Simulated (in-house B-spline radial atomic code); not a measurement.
# Md⁴⁹⁺: binding energies from hole states

Wanted: ΔSCF binding energies of Md⁴⁹⁺.

Method: Dirac-Hartree-Fock, average of configuration, Fermi nucleus, basis-set limit. Code: in-house B-spline radial atomic code version 1.

### 1 The atom as given

| Property | Result |
| --- | --- |
| element | mendelevium (Z = 101) |
| charge | +49 |
| electrons | 52 |
| configuration | [Kr] 4d10 4f6 |
| Hamiltonian | Dirac-Coulomb |
| nucleus | Fermi, rms radius 5.892 fm |

Outer shells as boxes (Hund's rule):

[Kr] 4d10 4f6
```
[Kr] core
4d [↑↓][↑↓][↑↓][↑↓][↑↓]
4f [↑ ][↑ ][↑ ][↑ ][↑ ][↑ ][  ]
```

The boxes draw the filling by Hund's rule, which heavy ions in jj coupling don't follow; these runs average over all states of the configuration.

The run's settings:

```ini
Z = 101
electrons = 52.0
configuration = [Kr] 4d10 4f6
hamiltonian = dirac
method = hf
spin_polarised = False
nucleus = fermi
rms_radius = 5.892056891708521
mass_number = 258
atomic_mass = 258.098433634
speed_of_light = 137.035999084
```

This reference run was done before. Its total energy is -34232.933547 hartree, and its levels are (the highest eight at most):

```tsv
orbital	occupation	energy (eV)	<r> (bohr)
3d5/2	6	-6862.67	0.1244
4s1/2	2	-4080.52	0.2650
4p1/2	2	-3879.49	0.2608
4p3/2	4	-3428.63	0.2927
4d3/2	4	-3115.91	0.2824
4d5/2	6	-3032.09	0.2913
4f5/2	2.57143	-2661.56	0.2652
4f7/2	3.42857	-2636.80	0.2692
```

### 2 The 3d5/2 hole

In configurations, a minus sign after the shell means j = l − 1/2 and a plus sign j = l + 1/2; the count of electrons follows.

Changes to the settings of step 1:

```diff
@@ -1,4 +1,4 @@
 Z = 101
-electrons = 52.0
-configuration = [Kr] 4d10 4f6
+electrons = 51.0
+configuration = 1s2 2s2 2p6 3s2 3p6 3d-4 3d+5 4s2 4p6 4d10 4f6
 hamiltonian = dirac
```

The program writes no log. Results of the run, from its result record (rounded, main fields):

```text
status: converged
iterations: 8
energy [hartree]: {"total": -33981.2888662, "kinetic": 44502.8048988, "nuclear": -85649.2756587, "coulomb": 7609.84248943, "exact_exchange": -444.660595731}
breit [hartree]: {"gaunt": 57.83472, "retardation": -5.944956, "frequency_dependence": -1.574733}
qed [hartree]: {"self_energy": 51.45807, "uehling": -14.99823, "wichmann_kroll": 0.8790493}
recoil [hartree]: 0.04032642
total_with_corrections [hartree]: -33893.5946128
orbitals [hartree, bohr; first row names the columns]:
  - ["name", "occ", "eps", "<r>"]
  - ["1s1/2", 2.0, -5480.2756, 0.011811]
  - ["2s1/2", 2.0, -1141.4371, 0.048612]
  - ["2p1/2", 2.0, -1106.7871, 0.038812]
  - ["2p3/2", 4.0, -879.85343, 0.050276]
  - ["3s1/2", 2.0, -362.82982, 0.12633]
  - ["3p1/2", 2.0, -347.30348, 0.11794]
  - ["3p3/2", 4.0, -292.05773, 0.13778]
  - ["3d3/2", 4.0, -268.70072, 0.11804]
  - ["3d5/2", 5.0, -258.15931, 0.1243]
  - ["4s1/2", 2.0, -153.67885, 0.26323]
  - ["4p1/2", 2.0, -146.36076, 0.25879]
  - ["4p3/2", 4.0, -129.46027, 0.29034]
  - ["4d3/2", 4.0, -118.12369, 0.27936]
  - ["4d5/2", 6.0, -114.90677, 0.28772]
  - ["4f5/2", 2.5714, -101.5534, 0.26116]
  - ["4f7/2", 3.4286, -100.50946, 0.26537]
sum_r [bohr^k]: {"-1": 848.3349, "1": 9.163462, "2": 2.427876}
energy_minus_base [hartree]: 251.644681
energy_minus_base_with_corrections [hartree]: 251.30097
```

Wall time 0.63 s (1 thread, shared host).

energy_minus_base is the energy less that of the reference run.

Radial density 4πr²n(r) and radial functions P(r) = rR(r):

```tsv
r (bohr)	4πr²n	3d5/2	4f7/2
0.00102	39.52	0.0001	0.0000
0.00146	59.12	0.0003	0.0000
0.00210	85.28	0.0007	0.0000
0.00303	116.3	0.0021	0.0000
0.00435	145.8	0.0057	0.0000
0.00626	164.3	0.0153	0.0001
0.00901	162.7	0.0405	0.0005
0.0130	147.2	0.1034	0.0018
0.0186	146.9	0.2455	0.0065
0.0268	179.2	0.5498	0.0226
0.0385	198.4	1.1008	0.0723
0.0555	166.6	1.9132	0.2108
0.0798	168.8	2.7015	0.5301
0.115	178.4	2.8804	1.1087
0.165	110.2	2.0926	1.7922
0.237	115.3	0.9041	2.0840
0.341	74.90	0.1970	1.5514
0.491	10.20	0.0195	0.6200
0.706	0.1855	0.0011	0.1013
1.02	0.0002002	0.0000	0.0042
```

Clear maxima of the radial density (full grid of the record): 0.0075, 0.038, 0.096, 0.24 bohr.

### 3 The 4s hole

Changes to the settings of step 2:

```diff
@@ -2,3 +2,3 @@
 electrons = 51.0
-configuration = 1s2 2s2 2p6 3s2 3p6 3d-4 3d+5 4s2 4p6 4d10 4f6
+configuration = 1s2 2s2 2p6 3s2 3p6 3d10 4s1 4p6 4d10 4f6
 hamiltonian = dirac
```

Results of the run:

```text
status: converged
iterations: 8
energy [hartree]: {"total": -34083.0839799, "kinetic": 44533.2784541, "nuclear": -85866.0015675, "coulomb": 7698.43263728, "exact_exchange": -448.793503736}
breit [hartree]: {"gaunt": 58.00959, "retardation": -5.975499, "frequency_dependence": -1.582598}
qed [hartree]: {"self_energy": 51.20834, "uehling": -14.91835, "wichmann_kroll": 0.8746891}
recoil [hartree]: 0.04003104
total_with_corrections [hartree]: -33995.4277733
orbitals [hartree, bohr; first row names the columns]:
  - ["name", "occ", "eps", "<r>"]
  - ["1s1/2", 2.0, -5477.2252, 0.011811]
  - ["2s1/2", 2.0, -1138.0426, 0.048627]
  - ["2p1/2", 2.0, -1103.3915, 0.038814]
  - ["2p3/2", 4.0, -876.64801, 0.050301]
  - ["3s1/2", 2.0, -360.67551, 0.12671]
  - ["3p1/2", 2.0, -344.98017, 0.11825]
  - ["3p3/2", 4.0, -290.32755, 0.13815]
  - ["3d3/2", 4.0, -266.28559, 0.11852]
  - ["3d5/2", 6.0, -255.90886, 0.12421]
  - ["4s1/2", 1.0, -153.13409, 0.26402]
  - ["4p1/2", 2.0, -145.38977, 0.25989]
  - ["4p3/2", 4.0, -128.68091, 0.29167]
  - ["4d3/2", 4.0, -117.42496, 0.28088]
  - ["4d5/2", 6.0, -114.30284, 0.28967]
  - ["4f5/2", 2.5714, -100.89095, 0.26323]
  - ["4f7/2", 3.4286, -99.962631, 0.26711]
sum_r [bohr^k]: {"-1": 850.4788, "1": 9.066294, "2": 2.391111}
energy_minus_base [hartree]: 149.849567
energy_minus_base_with_corrections [hartree]: 149.46781
```

Wall time 0.59 s (1 thread, shared host).

### 4 The 4p1/2 hole

Changes to the settings of step 3:

```diff
@@ -2,3 +2,3 @@
 electrons = 51.0
-configuration = 1s2 2s2 2p6 3s2 3p6 3d10 4s1 4p6 4d10 4f6
+configuration = 1s2 2s2 2p6 3s2 3p6 3d10 4s2 4p-1 4p+4 4d10 4f6
 hamiltonian = dirac
```

Results of the run:

```text
status: converged
iterations: 8
energy [hartree]: {"total": -34090.4803222, "kinetic": 44544.1645865, "nuclear": -85880.7328186, "coulomb": 7695.34258366, "exact_exchange": -449.254673772}
breit [hartree]: {"gaunt": 57.87967, "retardation": -5.965623, "frequency_dependence": -1.588383}
qed [hartree]: {"self_energy": 51.40344, "uehling": -14.97582, "wichmann_kroll": 0.8775324}
recoil [hartree]: 0.04036879
total_with_corrections [hartree]: -34002.8091436
orbitals [hartree, bohr; first row names the columns]:
  - ["name", "occ", "eps", "<r>"]
  - ["1s1/2", 2.0, -5477.5636, 0.01181]
  - ["2s1/2", 2.0, -1138.2523, 0.048619]
  - ["2p1/2", 2.0, -1103.4356, 0.038818]
  - ["2p3/2", 4.0, -876.79338, 0.050298]
  - ["3s1/2", 2.0, -360.84827, 0.12659]
  - ["3p1/2", 2.0, -344.91479, 0.11836]
  - ["3p3/2", 4.0, -290.41043, 0.13814]
  - ["3d3/2", 4.0, -266.31498, 0.1185]
  - ["3d5/2", 6.0, -255.9768, 0.12421]
  - ["4s1/2", 2.0, -152.77702, 0.26421]
  - ["4p1/2", 1.0, -145.79003, 0.25968]
  - ["4p3/2", 4.0, -128.88832, 0.29146]
  - ["4d3/2", 4.0, -117.25131, 0.28101]
  - ["4d5/2", 6.0, -114.38619, 0.28956]
  - ["4f5/2", 2.5714, -100.84815, 0.26318]
  - ["4f7/2", 3.4286, -100.00773, 0.26706]
sum_r [bohr^k]: {"-1": 850.6262, "1": 9.069108, "2": 2.392151}
energy_minus_base [hartree]: 142.453225
energy_minus_base_with_corrections [hartree]: 142.08644
```

Wall time 0.6 s (1 thread, shared host).

### 5 The 4p3/2 hole

Changes to the settings of step 4:

```diff
@@ -2,3 +2,3 @@
 electrons = 51.0
-configuration = 1s2 2s2 2p6 3s2 3p6 3d10 4s2 4p-1 4p+4 4d10 4f6
+configuration = 1s2 2s2 2p6 3s2 3p6 3d10 4s2 4p-2 4p+3 4d10 4f6
 hamiltonian = dirac
```

Results of the run:

```text
status: converged
iterations: 8
energy [hartree]: {"total": -34107.0179335, "kinetic": 44611.5316207, "nuclear": -85978.1057933, "coulomb": 7709.63525146, "exact_exchange": -450.07901239}
breit [hartree]: {"gaunt": 58.03274, "retardation": -5.966829, "frequency_dependence": -1.555376}
qed [hartree]: {"self_energy": 51.41546, "uehling": -14.99242, "wichmann_kroll": 0.8786693}
recoil [hartree]: 0.04013427
total_with_corrections [hartree]: -34019.1655638
orbitals [hartree, bohr; first row names the columns]:
  - ["name", "occ", "eps", "<r>"]
  - ["1s1/2", 2.0, -5476.8484, 0.011811]
  - ["2s1/2", 2.0, -1137.8303, 0.048622]
  - ["2p1/2", 2.0, -1103.122, 0.038814]
  - ["2p3/2", 4.0, -876.33986, 0.050306]
  - ["3s1/2", 2.0, -360.51875, 0.12663]
  - ["3p1/2", 2.0, -344.7459, 0.11826]
  - ["3p3/2", 4.0, -290.04267, 0.13833]
  - ["3d3/2", 4.0, -266.03513, 0.11854]
  - ["3d5/2", 6.0, -255.64467, 0.12424]
  - ["4s1/2", 2.0, -152.6369, 0.26422]
  - ["4p1/2", 2.0, -145.45551, 0.25995]
  - ["4p3/2", 3.0, -128.79704, 0.29148]
  - ["4d3/2", 4.0, -117.33911, 0.28104]
  - ["4d5/2", 6.0, -114.1044, 0.28985]
  - ["4f5/2", 2.5714, -100.75453, 0.26353]
  - ["4f7/2", 3.4286, -99.793884, 0.26738]
sum_r [bohr^k]: {"-1": 851.5905, "1": 9.042805, "2": 2.375896}
energy_minus_base [hartree]: 125.915614
energy_minus_base_with_corrections [hartree]: 125.730019
```

It took 0.6 s on 1 thread, shared host.

### 6 The 4d3/2 hole

Changes to the settings of step 5:

```diff
@@ -2,3 +2,3 @@
 electrons = 51.0
-configuration = 1s2 2s2 2p6 3s2 3p6 3d10 4s2 4p-2 4p+3 4d10 4f6
+configuration = 1s2 2s2 2p6 3s2 3p6 3d10 4s2 4p6 4d-3 4d+6 4f6
 hamiltonian = dirac
```

Results of the run:

```text
status: converged
iterations: 8
energy [hartree]: {"total": -34118.5230917, "kinetic": 44624.6812488, "nuclear": -85997.9055684, "coulomb": 7705.60160427, "exact_exchange": -450.900376426}
breit [hartree]: {"gaunt": 58.09547, "retardation": -5.98506, "frequency_dependence": -1.579626}
qed [hartree]: {"self_energy": 51.4537, "uehling": -14.99263, "wichmann_kroll": 0.8787207}
recoil [hartree]: 0.04020101
total_with_corrections [hartree]: -34030.6123114
orbitals [hartree, bohr; first row names the columns]:
  - ["name", "occ", "eps", "<r>"]
  - ["1s1/2", 2.0, -5476.7398, 0.011811]
  - ["2s1/2", 2.0, -1137.9562, 0.048624]
  - ["2p1/2", 2.0, -1103.1375, 0.038815]
  - ["2p3/2", 4.0, -876.51981, 0.050303]
  - ["3s1/2", 2.0, -360.66263, 0.1266]
  - ["3p1/2", 2.0, -344.84142, 0.11824]
  - ["3p3/2", 4.0, -290.21797, 0.13817]
  - ["3d3/2", 4.0, -266.07426, 0.11867]
  - ["3d5/2", 6.0, -255.79602, 0.12422]
  - ["4s1/2", 2.0, -152.871, 0.26421]
  - ["4p1/2", 2.0, -145.3106, 0.25993]
  - ["4p3/2", 4.0, -128.83076, 0.29154]
  - ["4d3/2", 3.0, -117.3963, 0.28082]
  - ["4d5/2", 6.0, -114.30977, 0.28971]
  - ["4f5/2", 2.5714, -100.67355, 0.26332]
  - ["4f7/2", 3.4286, -99.899895, 0.2673]
sum_r [bohr^k]: {"-1": 851.7866, "1": 9.05079, "2": 2.380135}
energy_minus_base [hartree]: 114.410455
energy_minus_base_with_corrections [hartree]: 114.283272
```

Run time: 0.6 s. Hardware: 1 thread, shared host.

### 7 The 4d5/2 hole

Changes to the settings of step 6:

```diff
@@ -2,3 +2,3 @@
 electrons = 51.0
-configuration = 1s2 2s2 2p6 3s2 3p6 3d10 4s2 4p6 4d-3 4d+6 4f6
+configuration = 1s2 2s2 2p6 3s2 3p6 3d10 4s2 4p6 4d-4 4d+5 4f6
 hamiltonian = dirac
```

Results of the run:

```text
status: converged
iterations: 8
energy [hartree]: {"total": -34121.5934866, "kinetic": 44634.155784, "nuclear": -86014.0902544, "coulomb": 7709.41196834, "exact_exchange": -451.070984534}
breit [hartree]: {"gaunt": 58.13927, "retardation": -5.985247, "frequency_dependence": -1.577179}
qed [hartree]: {"self_energy": 51.44645, "uehling": -14.99239, "wichmann_kroll": 0.8787079}
recoil [hartree]: 0.04020251
total_with_corrections [hartree]: -34033.643682
orbitals [hartree, bohr; first row names the columns]:
  - ["name", "occ", "eps", "<r>"]
  - ["1s1/2", 2.0, -5476.577, 0.011811]
  - ["2s1/2", 2.0, -1137.8274, 0.048625]
  - ["2p1/2", 2.0, -1103.0677, 0.038819]
  - ["2p3/2", 4.0, -876.346, 0.050304]
  - ["3s1/2", 2.0, -360.58248, 0.12661]
  - ["3p1/2", 2.0, -344.78493, 0.11825]
  - ["3p3/2", 4.0, -290.12787, 0.13816]
  - ["3d3/2", 4.0, -266.09266, 0.11853]
  - ["3d5/2", 6.0, -255.65404, 0.12438]
  - ["4s1/2", 2.0, -152.82922, 0.26424]
  - ["4p1/2", 2.0, -145.52443, 0.25996]
  - ["4p3/2", 4.0, -128.67605, 0.29165]
  - ["4d3/2", 4.0, -117.3898, 0.28101]
  - ["4d5/2", 5.0, -114.2529, 0.28966]
  - ["4f5/2", 2.5714, -100.77554, 0.2635]
  - ["4f7/2", 3.4286, -99.753148, 0.2673]
sum_r [bohr^k]: {"-1": 851.9468, "1": 9.043833, "2": 2.37571}
energy_minus_base [hartree]: 111.340061
energy_minus_base_with_corrections [hartree]: 111.251901
```

Run time: 0.6 s. Hardware: 1 thread, shared host.

### 8 The 4f hole

Changes to the settings of step 7:

```diff
@@ -2,3 +2,3 @@
 electrons = 51.0
-configuration = 1s2 2s2 2p6 3s2 3p6 3d10 4s2 4p6 4d-4 4d+5 4f6
+configuration = 1s2 2s2 2p6 3s2 3p6 3d10 4s2 4p6 4d10 4f5
 hamiltonian = dirac
```

Results of the run:

```text
status: converged
iterations: 8
energy [hartree]: {"total": -34135.7531374, "kinetic": 44649.5224616, "nuclear": -86039.0144894, "coulomb": 7707.24903107, "exact_exchange": -453.510140625}
breit [hartree]: {"gaunt": 58.21146, "retardation": -5.997555, "frequency_dependence": -1.579007}
qed [hartree]: {"self_energy": 51.45188, "uehling": -14.99182, "wichmann_kroll": 0.8786752}
recoil [hartree]: 0.04023313
total_with_corrections [hartree]: -34047.7392689
orbitals [hartree, bohr; first row names the columns]:
  - ["name", "occ", "eps", "<r>"]
  - ["1s1/2", 2.0, -5476.3241, 0.011811]
  - ["2s1/2", 2.0, -1137.6975, 0.04863]
  - ["2p1/2", 2.0, -1102.8722, 0.038823]
  - ["2p3/2", 4.0, -876.2516, 0.050314]
  - ["3s1/2", 2.0, -360.76216, 0.12663]
  - ["3p1/2", 2.0, -344.92923, 0.11827]
  - ["3p3/2", 4.0, -290.31452, 0.13819]
  - ["3d3/2", 4.0, -266.19977, 0.11855]
  - ["3d5/2", 6.0, -255.83946, 0.12424]
  - ["4s1/2", 2.0, -153.02238, 0.26413]
  - ["4p1/2", 2.0, -145.64199, 0.25984]
  - ["4p3/2", 4.0, -128.91398, 0.29143]
  - ["4d3/2", 4.0, -117.44776, 0.28086]
  - ["4d5/2", 6.0, -114.32768, 0.28963]
  - ["4f5/2", 2.1429, -100.92994, 0.26315]
  - ["4f7/2", 2.8571, -100.00313, 0.26702]
sum_r [bohr^k]: {"-1": 852.1936, "1": 9.063682, "2": 2.388842}
energy_minus_base [hartree]: 97.1804097
energy_minus_base_with_corrections [hartree]: 97.1563144
```

It took 0.58 s on 1 thread, shared host.

### 9 Binding energies

| hole | ΔSCF (eV) | with Breit, QED, recoil (eV) | −ε of the parent (eV) | −ε less ΔSCF (eV) |
| --- | --- | --- | --- | --- |
| 3d5/2 | 6847.60 | 6838.25 | 6862.67 | 15.07 |
| 4s | 4077.61 | 4067.23 | 4080.52 | 2.90 |
| 4p1/2 | 3876.35 | 3866.37 | 3879.49 | 3.14 |
| 4p3/2 | 3426.34 | 3421.29 | 3428.63 | 2.29 |
| 4d3/2 | 3113.27 | 3109.81 | 3115.91 | 2.65 |
| 4d5/2 | 3029.72 | 3027.32 | 3032.09 | 2.37 |
| 4f | 2644.41 | 2643.76 | - | - |

What this shows: Every ΔSCF value lies below −ε, since the other electrons relax into the hole: by 15.1 eV for 3d5/2 and 2.37 eV for 4d5/2. A dash stands where an open shell is averaged over j, so that no single parent level belongs to the hole. Values are for the free ion, measured from the vacuum level.
